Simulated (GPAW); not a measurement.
# Zr2AlSi (P1) in GPAW: reference runs

Reference runs on Zr2AlSi: the cell as given.

Everything below comes from runs of GPAW 26.7.0. Logs are shortened: lines on timing, memory, paths and dates and some standing lists are left out, and cuts for length are marked. The log counts tension as positive stress, the text compression.

## Step 1: The cell of the first run

The typed cell holds 4 atoms: a = 3.849 Å, b = 5.443 Å, c = 5.443 Å, α = 41.47°, β = 90.00°, γ = 90.00°.

The cell comes from a database or a generator and needn't be the stable form of this composition.

## Step 2: Single point, PBE (all atoms moved at random, sigma 0.02 Å a component)

The input, run.py:

```python
from ase import Atoms
from ase.dft.bandgap import bandgap
from ase.io import write
from ase.units import Bohr, GPa
from gpaw import GPAW, PW
from gpaw.elf import elf_from_dft_calculation

atoms = Atoms(['Zr', 'Zr', 'Al', 'Si'],
              cell=[[3.849486, 0.0, 0.0],
                    [0.0, 1.92723, 5.090512],
                    [0.0, -1.92723, 5.090512]],
              scaled_positions=[[0.99871425, 0.13895154, 0.14567015],
                                [0.49363781, 0.86320158, 0.8449512],
                                [0.01371511, 0.42001286, 0.42963803],
                                [0.49393283, 0.57783303, 0.57973961]],
              pbc=True)

calc = GPAW(mode=PW(600),
            xc='PBE',
            kpts={'size': (7, 7, 7), 'gamma': True},
            occupations={'name': 'fermi-dirac', 'width': 0.05},
            nbands=31,
            convergence={'density': 1e-05, 'energy': 1e-05},
            maxiter=150,
            txt='gpaw.txt')
atoms.calc = calc
energy = atoms.get_potential_energy()
forces = atoms.get_forces()
stress = atoms.get_stress()
calc.write('gs.gpw')
write('result.traj', atoms)
print(f'Energy: {energy:.6f} eV')
print('Forces (eV/A):')
print(forces.round(4))
print('Stress (GPa):', (stress / GPa).round(3))
print('Fermi level:', round(calc.get_fermi_level(), 4), 'eV')
print(f'Gap: {bandgap(calc)[0]:.4f} eV, direct: {bandgap(calc, direct=True)[0]:.4f} eV')

# fields on the real-space grid
write('density.cube', atoms, data=calc.get_pseudo_density() * Bohr**3)
write('potential.cube', atoms, data=calc.get_electrostatic_potential())
write('elf.cube', atoms, data=elf_from_dft_calculation(calc).data)
```

Potentials or basis: GPAW PAW data sets (gpaw-data 1.2.1), pw.

On the command line:

```bash
> OMP_NUM_THREADS=1 python run.py
```

gpaw.txt:

```text
__  _  _
 | _ |_)|_||  |
 |__||  | ||/\| - 26.7.0

Input parameters:
  mode=PW(ecut=600.0),
  convergence={'density': 1e-05, 'energy': 1e-05},
  kpts=MonkhorstPack(size=(7, 7, 7), gamma=True),
  maxiter=150,
  nbands=31,
  occupations=Occupations(name='fermi-dirac', width=0.05),
  xc=XC(name='PBE')

Diagonalizing LCAO Hamiltonian
Converting LCAO to pw mode

           Zr

           Si

       Al

                Zr

Atoms  # Å, Bohr magnetons
|   | symbol |        x |         y |        z |    initial magnetic moments |
|---|--------|----------|-----------|----------|-----------------------------|
| 0 |     Zr | 3.844537 | -0.012948 | 1.448870 | ( 0.0000,  0.0000,  0.0000) |
| 1 |     Zr | 1.900252 |  0.035173 | 8.695372 | ( 0.0000,  0.0000,  0.0000) |
| 2 |     Al | 0.052796 | -0.018550 | 4.325158 | ( 0.0000,  0.0000,  0.0000) |
| 3 |     Si | 1.901388 | -0.003674 | 5.892637 | ( 0.0000,  0.0000,  0.0000) |

Unit cell  # Å
| periodic |        x |         y |        z |  lengths |    angles |
|----------|----------|-----------|----------|----------|-----------|
|      yes | 3.849486 |  0.000000 | 0.000000 | 3.849486 | 41.472586 |
|      yes | 0.000000 |  1.927230 | 5.090512 | 5.443117 | 90.000000 |
|      yes | 0.000000 | -1.927230 | 5.090512 | 5.443117 | 90.000000 |

Number of symmetries: 1
Symmetry operations  # r_c * U_cc + t_c -> r_c
|   | kind |            matrix            |
|---|------|------------------------------|
| 0 |  E   |  1, 0, 0,  0, 1, 0,  0, 0, 1 |

BZ-sampling:
  Number of BZ points: 343
  Number of IBZ points: 172

  Monkhorst-Pack size: [7, 7, 7]
  Monkhorst-Pack shift: [0, 0, 0]

K-points  # in reciprocal-cell coordinates
|     |                                coordinates |     weight |
|-----|--------------------------------------------|------------|
|   0 | (  0.00000000,   0.00000000,   0.00000000) | 0.00291545 |
|   1 | (  0.00000000,   0.00000000,   0.14285714) | 0.00583090 |
|   2 | (  0.00000000,   0.00000000,   0.28571429) | 0.00583090 |
|   3 | (  0.00000000,   0.00000000,   0.42857143) | 0.00583090 |
|   4 | (  0.00000000,   0.14285714,  -0.42857143) | 0.00583090 |
|   5 | (  0.00000000,   0.14285714,  -0.28571429) | 0.00583090 |
|   6 | (  0.00000000,   0.14285714,  -0.14285714) | 0.00583090 |
|   7 | (  0.00000000,   0.14285714,   0.00000000) | 0.00583090 |
|   8 | (  0.00000000,   0.14285714,   0.14285714) | 0.00583090 |
|   9 | (  0.00000000,   0.14285714,   0.28571429) | 0.00583090 |
| ... |                                            |            |
| 171 | (  0.42857143,   0.42857143,   0.42857143) | 0.00583090 |

Plane wave coefficients: 2549
Cutoff: 600.0 eV

Spin-components: 1 (collinear spins)
Bands:           31
Projectors:      22
Spin-degeneracy: 2
Datatype:        complex128

Parallelization:
  kpt:    1
  domain: 1
  band:   1

Density:
  Valence electrons: 31.0
  Components: 1
  Grid points: [24 32 32]
  Charge: 0.0  # |e|

Potential:
  Grid points: [24 32 32]

species:
  Zr:
    name:    Zirconium
    Z:       40.0
    valence: 12
    core:    28
    charge:  0.0  # [|e|]
    compensation charges:
      type: gauss
      rc: 0.40  # [Å]
      lmax: 2
    cutoffs:
      filter: 2.39  # [Å]
      core: 1.59  # [Å]
    projectors
    | kind |    occ | energy [eV] | rcut [Å] |
    |------|--------|-------------|----------|
    |   4s |  2.000 |     -54.478 |    1.323 |
    |   5s |  2.000 |      -4.438 |    1.323 |
    |   4p |  6.000 |     -32.467 |    1.334 |
    |   5p |  0.000 |      -1.470 |    1.334 |
    |   4d |  2.000 |      -3.600 |    1.244 |
    |    d |        |      23.611 |    1.244 |

    Using partial waves for Zr as LCAO basis

  Al:
    name:    Aluminium
    Z:       13.0
    valence: 3
    core:    10
    charge:  0.0  # [|e|]
    compensation charges:
      type: gauss
      rc: 0.34  # [Å]
      lmax: 2
    cutoffs:
      filter: 1.91  # [Å]
      core: 2.36  # [Å]
    projectors
    | kind |    occ | energy [eV] | rcut [Å] |
    |------|--------|-------------|----------|
    |   3s |  2.000 |      -7.753 |    1.085 |
    |   3p |  1.000 |      -2.712 |    1.085 |
    |    s |        |      19.459 |    1.085 |
    |    p |        |      24.499 |    1.085 |
    |    d |        |       0.000 |    1.085 |

    Using partial waves for Al as LCAO basis

  Si:
    name:    Silicon
    Z:       14.0
    valence: 4
    core:    10
    charge:  0.0  # [|e|]
    compensation charges:
      type: gauss
      rc: 0.33  # [Å]
      lmax: 2
    cutoffs:
      filter: 1.86  # [Å]
      core: 2.06  # [Å]
    projectors
    | kind |    occ | energy [eV] | rcut [Å] |
    |------|--------|-------------|----------|
    |   3s |  2.000 |     -10.812 |    1.058 |
    |   3p |  2.000 |      -4.081 |    1.058 |
    |    s |        |      16.399 |    1.058 |
    |    p |        |      23.130 |    1.058 |
    |    d |        |       0.000 |    1.058 |

    Using partial waves for Si as LCAO basis

Reference energy: -210276.909986  # eV

eigensolver:
  PPCG
  Converge bands: occupied
  niter=2

density mixing:
  MSR1-Mixer
  Pratt-step length: 0.05
  Maximum mixing coefficient: 0.75
  Old densities: 10
  SVD Regularization: 0.005
  Good broyden scale: 1.0
  Trust region scale: 1.0
  Backstep threshold: 4.0
  History deletion threshold: 6.0
  Fourier metric: weight=20.0, sigma=0.015

occupation numbers:
  Fermi-Dirac:
    width: 0.0500  # eV

poisson solver:
  ecut: 4800.0  # eV

xc functional:
  name: PBE with 2 nearest neighbor stencil

convergence criteria:
- Maximum integral of absolute [dens]ity change: 1e-05 electrons / valence electron
- Maximum [total energy] change in last 3 cyles: 1e-05 eV / valence electron
- Maximum integral of absolute [eigenst]ate change: 4e-08 eV^2 / valence electron
maximum number of iterations: 150

SCF iterations
|iter     | |      energy | eigst |  dens |
|---------|-|-------------|-------|-------|
|iter:   1| |  -27.285579 | +0.25 |       |
|iter:   2| |  -27.176813 | -1.60 | -1.17 |
|iter:   3| |  -26.836769 | -1.34 | -1.22 |
|iter:   4| |  -26.855309 | -2.61 | -1.73 |
|iter:   5| |  -26.851487 | -2.90 | -1.93 |
|iter:   6| |  -26.846990 | -3.48 | -2.07 |
|iter:   7| |  -26.847000 | -4.87 | -2.99 |
|iter:   8| |  -26.846997c| -6.07 | -3.53 |
|iter:   9| |  -26.846997c| -7.15 | -4.02 |
|iter:  10| |  -26.846997c| -7.52c| -4.49 |
|iter:  11| |  -26.846997c| -8.04c| -4.96 |
|iter:  12| |  -26.846997c| -8.73c| -5.65c|

Converged in 12 steps
Energy contributions relative to reference atoms: (reference = -210276.909986)

Energy contributions:
  Kinetic:          21.991523
  Coulomb:         -20.576893
  Zero:              0.681170
  External:          0.000000
  Xc:              -28.933979
  Entropy:          -0.017634
  Spinorbit:         0.000000
  ----------------------------
  Free energy:     -26.855814
  Extrapolated:    -26.846997

dipole moment: (7.704141, 0.235970, -0.509165)  # |e|*Ang

Fermi level: 8.604
Eigenvalues  # (at kpt = [0.000, 0.000, 0.000])
| band index |      eig [eV] | occ [0-2] |
|------------|---------------|-----------|
|          0 |       -39.972 |     2.000 |
|        ... |               |           |
|          7 |       -17.833 |     2.000 |
|          8 |        -1.164 |     2.000 |
|          9 |         3.529 |     2.000 |
|         10 |         6.201 |     2.000 |
|         11 |         6.850 |     2.000 |
|         12 |         7.219 |     2.000 |
|         13 |         7.316 |     2.000 |
|         14 |         8.365 |     1.983 |
|         15 |         9.598 |     0.000 |
|         16 |         9.681 |     0.000 |
|         17 |        10.093 |     0.000 |
|         18 |        10.502 |     0.000 |
|         19 |        11.136 |     0.000 |
|         20 |        11.679 |     0.000 |
|         21 |        12.711 |     0.000 |
|         22 |        13.042 |     0.000 |
|        ... |               |           |
|         30 |        18.610 |     0.000 |

No gap
No difference between direct/indirect transitions

Forces  # eV/Ang
|        x |        y |        z |
|----------|----------|----------|
| -0.09106 |  0.13360 |  0.37766 |  # Zr   0
|  0.53029 | -0.50498 | -0.01014 |  # Zr   1
| -0.92725 |  0.36310 | -0.55088 |  # Al   2
|  0.48801 |  0.00828 |  0.18336 |  # Si   3

Stress tensor  # eV/Ang^3
|         x |         y |         z |
|-----------|-----------|-----------|
| -0.002329 |  0.001498 | -0.002704 |
|  0.001498 |  0.002015 | -0.004627 |
| -0.002704 | -0.004627 | -0.002706 |

# Writing to gs.gpw (mode='')
```

It took 9.8 min on 1 thread of Arm Neoverse N1, shared host; peak memory 0.5 GiB.

Results:

```yaml
Free_energy: -26.8558 eV
Pressure: 0.2 GPa
Largest_force: 1.138 eV/Å
Band_gap_on_the_k_mesh: none (metal or under the smearing width)
```

Forces on the atoms (eV/Å):
```
Zr  -0.091  0.134  0.378
Zr   0.530 -0.505 -0.010
Al  -0.927  0.363 -0.551
Si   0.488  0.008  0.183
```

Stress tensor (GPa, compression positive):
```
 0.37 -0.24  0.43
-0.24 -0.32  0.74
 0.43  0.74  0.43
```

Caveat: forces of over 1 eV/Å show positions far from the minimum, so gaps and moduli don't describe the material at rest.
